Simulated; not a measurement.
# Al2O3: energy over two strains, part 3 of 4

A grid of calculations on Al₂O₃ (Cmc2_1, No. 36; 10 atoms in the cell), to see where the energy is lowest and how it rises around there.

DFT PBEsol, scalar-relativistic, plane waves, PAW.

## Step 4: Reference cell

File input.yaml:

```yaml
crystal:
  lattice:
    - [4.8541455487, -2.7649504956, 0.0]
    - [4.8541455487, 2.7649504956, 0.0]
    - [0.0, 0.0, 4.9408654884]
  atoms:
    - { symbol: Al, position: [0.9926472161, 0.6717424886, 0.9311962135] }
    - { symbol: Al, position: [0.3282575114, 0.0073527839, 0.9311962135] }
    - { symbol: Al, position: [0.6717424886, 0.9926472161, 0.4311962135] }
    - { symbol: Al, position: [0.0073527839, 0.3282575114, 0.4311962135] }
    - { symbol: O, position: [0.7811670664, 0.2188329336, 0.4913481659] }
    - { symbol: O, position: [0.8984411295, 0.6588190404, 0.5869997035] }
    - { symbol: O, position: [0.3411809596, 0.1015588705, 0.5869997035] }
    - { symbol: O, position: [0.6588190404, 0.8984411295, 0.0869997035] }
    - { symbol: O, position: [0.1015588705, 0.3411809596, 0.0869997035] }
    - { symbol: O, position: [0.2188329336, 0.7811670664, 0.9913481659] }
basis:
  ecutwfc: 520.0
kpoints:
  mp_grid: { grid: [6, 6, 6] }
hamiltonian:
  xc: pbesol
  pseudopotentials: { kind: paw, paw: { folder: soft_1 } }
scf:
  occupations: { method: gaussian, width: 0.05 }
output:
  forces: true
  stress: true
  eigenvalues: true
  write_density: true
  write_potential: true
  elf: true
  volumetric_format: npy
```

Command:

```console
dft run input.yaml --threads 4 --pin off --max-ram 8192MiB --backend cpu --events-out ev --progress --plain --runs-dir out
```

What it wrote, cut to the lines that bear on the results:

```text
Warning: <dir> the record states the generating functional pbe (its physics header spells it `PBE`), which answers neither for hamiltonian.xc's functional nor for the pbesol family's — results may be inconsistent (PPs are generated against a specific XC)
[...]
Warning: RAYON_NUM_THREADS=4 ignored (pool sized by the plan → 4); use --threads N
[...]
Pseudopotentials: kind: paw
Pseudopotential: Al, paw, valence charge 3, recommended cutoff 420 eV (normal), <dir>
Pseudopotential: O, paw, valence charge 6, recommended cutoff 420 eV (normal), <dir>
Functional definition: PBEsol
[...]
  atom   2  Al    -0.00185304     0.00049646    -0.00049541
  atom   3  Al     0.00185304    -0.00049646    -0.00049541
  atom   4  Al    -0.00185304    -0.00049646    -0.00049541
  atom   5  O      0.00000000     0.00008777    -0.00080193
  atom   6  O      0.00037952    -0.00038735     0.00089773
  atom   7  O     -0.00037952    -0.00038735     0.00089773
  atom   8  O      0.00037952     0.00038735     0.00089773
[...]
--- Stress (GPa, compression-positive) ---
       -0.008631       0.000000       0.000000
        0.000000       0.010800       0.000000
        0.000000       0.000000      -0.009081
  P = ⅓ Tr σ = -0.0023 GPa (-0.023 kbar)
--- Band table (eV; the first three rows and the last of 52) ---
[...]
```

Wall time 2.7 s (4 threads of AMD EPYC 9R45 (Zen 5), shared host); peak memory 0.67 GiB.

The maps below are laid out on this run's own conventional cell (a, b, c = 9.708, 5.530, 4.941 Å).

Density in a lattice plane of the grid's cell (edges 9.71 and 5.53 Å, at 0.087 of the third edge), which holds O.

Values in e/Å³, 6 rows by 12 columns:
```
2.35 0.45 0.11 0.23 0.10 0.02 0.01 0.02 0.10 0.23 0.11 0.45
0.77 0.20 0.25 4.62 1.93 0.07 0.01 0.07 1.93 4.62 0.25 0.20
0.02 0.02 0.10 1.14 0.72 0.10 0.10 0.10 0.72 1.14 0.10 0.02
0.01 0.02 0.10 0.23 0.11 0.45 2.35 0.45 0.11 0.23 0.10 0.02
0.01 0.07 1.93 4.62 0.25 0.20 0.77 0.20 0.25 4.62 1.93 0.07
0.10 0.10 0.72 1.14 0.10 0.02 0.02 0.02 0.10 1.14 0.72 0.10
```
Columns run along the first of these edges and rows up along the second, over one cell in 12 and 6 even steps from the bottom left corner. Atoms in the plane (fractional): O at (0.28, 0.62), O at (0.78, 0.12), O at (0.22, 0.12), O at (0.72, 0.62).

ELF in the same plane.

Ten even steps from '0' (0.00) to '9' (0.84):
```
874135410000000001453147
998201332100000123310289
998228998510001589982289
985059869820002896895058
651059859710001795895015
000038999301310399983000
000001453147874135410000
000123310289998201332100
001589982289998228998510
002896895058985059869820
001795895015651059859710
310399983000000038999301
```
Columns run along the first of these edges and rows up along the second, over one cell in 24 and 12 even steps from the bottom left corner. Atoms in the plane (fractional): O at (0.28, 0.62), O at (0.78, 0.12), O at (0.22, 0.12), O at (0.72, 0.62).

Both are smooth fields of the valence electrons: close to the nuclei they are not physical.

The highest ELF values outside the cores: 0.86 on the O–Al line, 0.7 Å from O; 0.85 in the shell around O, 0.6 Å from O.

## Step 5: Plan of the scan

The energy is mapped over two homogeneous strains (x along [1 0 0], y along [0 1 0], z along [0 0 1] of the conventional cell).

- engineering shear strain xy: 9 values from −30.0 to 30.0 %
- equal normal strain along x and y: 9 values from −15.00 to 15.00 %

Nothing else is relaxed (fractional coordinates fixed). Energies count from the relaxed crystal. Points are written as (first, second).

Of the runs on the grid, 8 are shown in the steps below; the others differ only in the two coordinates.

## Step 6: Grid point (0.0 %, −15.00 %)

Changes to input.yaml since step 4:

```diff
@@ -2,4 +2,4 @@
   lattice:
-    - [4.8541455487, -2.7649504956, 0.0]
-    - [4.8541455487, 2.7649504956, 0.0]
+    - [4.1260237164, -2.3502079213, 0.0]
+    - [4.1260237164, 2.3502079213, 0.0]
     - [0.0, 0.0, 4.9408654884]
@@ -29,5 +29 @@
   eigenvalues: true
-  write_density: true
-  write_potential: true
-  elf: true
-  volumetric_format: npy
```

Command:

```console
dft run input.yaml --threads 4 --pin off --max-ram 8192MiB --backend cpu --events-out ev --progress --plain --runs-dir out
```

What it wrote, cut to the lines that bear on the results:

```text
Warning: <dir> the record states the generating functional pbe (its physics header spells it `PBE`), which answers neither for hamiltonian.xc's functional nor for the pbesol family's — results may be inconsistent (PPs are generated against a specific XC)
[...]
Warning: RAYON_NUM_THREADS=4 ignored (pool sized by the plan → 4); use --threads N
[...]
[... 4 set-up lines as earlier in the session ...]
[...]
  atom   2  Al     7.11705864     1.48336652    -6.47195089
  atom   3  Al    -7.11705864    -1.48336652    -6.47195089
  atom   4  Al     7.11705864    -1.48336652    -6.47195089
  atom   5  O      0.00000000     5.29906367     4.26591685
  atom   6  O      2.02418599    -0.81079936     4.33898800
  atom   7  O     -2.02418599    -0.81079936     4.33898800
  atom   8  O      2.02418599     0.81079936     4.33898800
[...]
--- Stress (GPa, compression-positive) ---
      168.360162       0.000000       0.000000
        0.000000     103.880808       0.000000
        0.000000       0.000000      37.798808
  P = ⅓ Tr σ = 103.3466 GPa (1033.466 kbar)
--- Band table (eV; the first three rows and the last of 52) ---
[...]
```

It took 1.8 s on 4 threads of AMD EPYC 9R45 (Zen 5), shared host; peak memory 0.54 GiB.

That is 1176 meV/atom from the zero.

## Step 7: Point (0.0 %, 15.00 %)

Changes to input.yaml since step 6:

```diff
@@ -2,4 +2,4 @@
   lattice:
-    - [4.1260237164, -2.3502079213, 0.0]
-    - [4.1260237164, 2.3502079213, 0.0]
+    - [5.582267381, -3.1796930699, 0.0]
+    - [5.582267381, 3.1796930699, 0.0]
     - [0.0, 0.0, 4.9408654884]
```

Command:

```console
dft run input.yaml --threads 4 --pin off --max-ram 8192MiB --backend cpu --events-out ev --progress --plain --runs-dir out
```

What it wrote, cut to the lines that bear on the results:

```text
[...]
SCF converged after 9 iterations
Free energy (F): -5472.312023 eV
[...]
E sigma→0 (E₀):  -5472.312023 eV
Fermi energy:    1.924343 eV
[...]
--- Forces (eV/Å), atoms counted from 1 ---
  atom   1  Al     1.47482194    -0.20452074     0.64927829
  atom   2  Al    -1.47482194    -0.20452074     0.64927829
  atom   3  Al     1.47482194     0.20452074     0.64927829
[...]
  atom   5  O      0.00000000    -1.26309941    -0.72935551
  atom   6  O     -0.33686496     0.00774044    -0.28460225
  atom   7  O      0.33686496     0.00774044    -0.28460225
  atom   8  O     -0.33686496    -0.00774044    -0.28460225
[...]
--- Stress (GPa, compression-positive) ---
      -37.046787       0.000000       0.000000
        0.000000     -22.965536       0.000000
        0.000000       0.000000      -9.920818
  P = ⅓ Tr σ = -23.3110 GPa (-233.110 kbar)
--- Band table (eV; the first three rows and the last of 52) ---
[...]
```

It took 2.6 s on 4 threads of AMD EPYC 9R45 (Zen 5), shared host; peak memory 0.7 GiB.

That is 526 meV/atom from the zero.

## Step 8: Grid point (−7.5 %, −7.50 %)

Changes to input.yaml since step 7:

```diff
@@ -2,4 +2,4 @@
   lattice:
-    - [5.582267381, -3.1796930699, 0.0]
-    - [5.582267381, 3.1796930699, 0.0]
+    - [4.5937702761, -2.7396096665, 0.0]
+    - [4.386398989, 2.3755487504, 0.0]
     - [0.0, 0.0, 4.9408654884]
```

Command:

```console
dft run input.yaml --threads 4 --pin off --max-ram 8192MiB --backend cpu --events-out ev --progress --plain --runs-dir out
```

What it wrote, cut to the lines that bear on the results:

```text
Warning: <dir> the record states the generating functional pbe (its physics header spells it `PBE`), which answers neither for hamiltonian.xc's functional nor for the pbesol family's — results may be inconsistent (PPs are generated against a specific XC)
[...]
Warning: RAYON_NUM_THREADS=4 ignored (pool sized by the plan → 4); use --threads N
[...]
[... 4 set-up lines as earlier in the session ...]
[...]
  atom   2  Al     3.95338846    -1.22715005    -2.06606326
  atom   3  Al    -3.95338846     1.22715005    -2.06606326
  atom   4  Al     0.62625635    -2.26682061    -2.26189993
  atom   5  O      2.34677130     1.80598338     1.34092212
  atom   6  O      1.31399969     0.07741163     2.48648937
  atom   7  O     -0.24123519    -0.47321163     0.50054946
  atom   8  O      0.24123519     0.47321163     0.50054946
[...]
--- Stress (GPa, compression-positive) ---
       56.951246       9.897965      -0.000000
        9.897969      36.218479      -0.000000
       -0.000000      -0.000000      12.967549
  P = ⅓ Tr σ = 35.3791 GPa (353.791 kbar)
--- Band table (eV; the first three rows and the last of 80) ---
[...]
```

Run time: 3.2 s. Hardware: 4 threads of AMD EPYC 9R45 (Zen 5), shared host; peak memory 0.67 GiB.

That is 271 meV/atom from the zero.

## Step 9: Grid point (−7.5 %, −15.00 %)

Changes to input.yaml since step 8:

```diff
@@ -2,4 +2,4 @@
   lattice:
-    - [4.5937702761, -2.7396096665, 0.0]
-    - [4.386398989, 2.3755487504, 0.0]
+    - [4.22970936, -2.5322383793, 0.0]
+    - [4.0223380728, 2.1681774632, 0.0]
     - [0.0, 0.0, 4.9408654884]
```

Command:

```console
dft run input.yaml --threads 4 --pin off --max-ram 8192MiB --backend cpu --events-out ev --progress --plain --runs-dir out
```

What it wrote, cut to the lines that bear on the results:

```text
Warning: <dir> the record states the generating functional pbe (its physics header spells it `PBE`), which answers neither for hamiltonian.xc's functional nor for the pbesol family's — results may be inconsistent (PPs are generated against a specific XC)
[...]
Warning: RAYON_NUM_THREADS=4 ignored (pool sized by the plan → 4); use --threads N
[...]
[... 4 set-up lines as earlier in the session ...]
[...]
  atom   2  Al    10.09881462    -1.60959612    -6.58526244
  atom   3  Al   -10.09881462     1.60959612    -6.58526244
  atom   4  Al     3.88262456    -4.65189741    -6.83876212
  atom   5  O      4.41649080     5.19866963     4.22675293
  atom   6  O      3.11669300    -0.18120705     6.52654563
  atom   7  O     -1.18039586    -1.26465361     2.67073226
  atom   8  O      1.18039586     1.26465361     2.67073226
[...]
--- Stress (GPa, compression-positive) ---
      169.837380      14.374496       0.000000
       14.374503     105.861454       0.000000
        0.000000       0.000000      38.933393
  P = ⅓ Tr σ = 104.8774 GPa (1048.774 kbar)
--- Band table (eV; the first three rows and the last of 80) ---
[...]
```

It took 2.7 s on 4 threads of AMD EPYC 9R45 (Zen 5), shared host; peak memory 0.61 GiB.

That is 1230 meV/atom from the zero.

## Step 10: The run at (−7.5 %, 15.00 %)

Changes to input.yaml since step 9:

```diff
@@ -2,4 +2,4 @@
   lattice:
-    - [4.22970936, -2.5322383793, 0.0]
-    - [4.0223380728, 2.1681774632, 0.0]
+    - [5.6859530246, -3.361723528, 0.0]
+    - [5.4785817374, 2.9976626119, 0.0]
     - [0.0, 0.0, 4.9408654884]
@@ -29 +29,5 @@
   eigenvalues: true
+  write_density: true
+  write_potential: true
+  elf: true
+  volumetric_format: npy
```

Command:

```console
dft run input.yaml --threads 4 --pin off --max-ram 8192MiB --backend cpu --events-out ev --progress --plain --runs-dir out
```

What it wrote, cut to the lines that bear on the results:

```text
[...]
SCF converged after 10 iterations
Free energy (F): -5472.244583 eV
[...]
E sigma→0 (E₀):  -5472.244583 eV
Fermi energy:    1.928323 eV
[...]
--- Forces (eV/Å), atoms counted from 1 ---
  atom   1  Al     1.56370253    -0.11514511     0.64135043
  atom   2  Al    -1.43210066    -0.26012237     0.60481452
  atom   3  Al     1.43210066     0.26012237     0.60481452
[...]
  atom   5  O      0.17382896    -1.25736981    -0.72673380
  atom   6  O     -0.33273890    -0.01720508    -0.24324075
  atom   7  O      0.31312582     0.05141433    -0.27619802
  atom   8  O     -0.31312582    -0.05141433    -0.27619802
[...]
--- Stress (GPa, compression-positive) ---
      -36.813728       2.867153       0.000000
        2.867157     -22.773448      -0.000000
        0.000000      -0.000000      -9.926336
  P = ⅓ Tr σ = -23.1712 GPa (-231.712 kbar)
--- Band table (eV; the first three rows and the last of 80) ---
[...]
```

Wall time 5.5 s (4 threads of AMD EPYC 9R45 (Zen 5), shared host); peak memory 0.91 GiB.

Density in a lattice plane of the grid's cell (edges 6.61 and 4.94 Å, at 0.328 of the third edge), which holds Al and O.

Ten even steps from '0' (0.00 e/Å³) to '9' (7.19 e/Å³):
```
001100000000000000000000
000000000000000000000000
000000000000000000000000
000000000000000000000000
000000000000000000000000
000000000000000001110000
000000000000000012210000
000000000000000011110000
000000000000000000000000
000000000000000000000000
012210000000000000000000
137741000000000000000000
159951000000000000000000
024421000000000000000000
```
Columns run along the first of these edges and rows up along the second, over one cell in 24 and 14 even steps from the bottom left corner. Atoms in the plane (fractional): Al at (0.01, 0.43), O at (0.10, 0.09).

ELF in the same plane.

Ten even steps from ' ' (0.00) to '@' (0.85):
```
##%%%%%%##**--..                            ..==
::--==--::..                                  ..
                              ..::::::..        
        ....::::....        ::==++**++==--..    
......::::--====--..      ..==**%%%%%%##++==::..
    ..--========--..      ::**%%@@@@@@%%##**--..
      ::--------::..    ..--**%%@@@@@@@@%%##--  
::..    ........        ..--**%%@@@@@@@@%%##::  
    ::::::..            ..--++##%%%%%%%%##++::  
++%%%%%%**==::            ..--==++****++==::..::
@@@@@@@@@@%%**--            ..::::----::....::**
@@@@####@@@@%%++..                        ..--##
@@@@++++%%@@%%++..                        ..==##
@@@@@@@@@@@@**--..                        ..==##
```
Columns run along the first of these edges and rows up along the second, over one cell in 24 and 14 even steps from the bottom left corner. Atoms in the plane (fractional): Al at (0.01, 0.43), O at (0.10, 0.09).

Both are smooth fields of the valence electrons: close to the nuclei they are not physical.

The highest ELF values outside the cores: 0.86 in the shell around O, 0.6 Å from O; 0.86 on the O–Al line, 0.7 Å from O; 0.85 beside O, off the lines to its neighbours, 0.6 Å from O.

That is 532 meV/atom from the zero.

(Continued in part 4 of 4.)
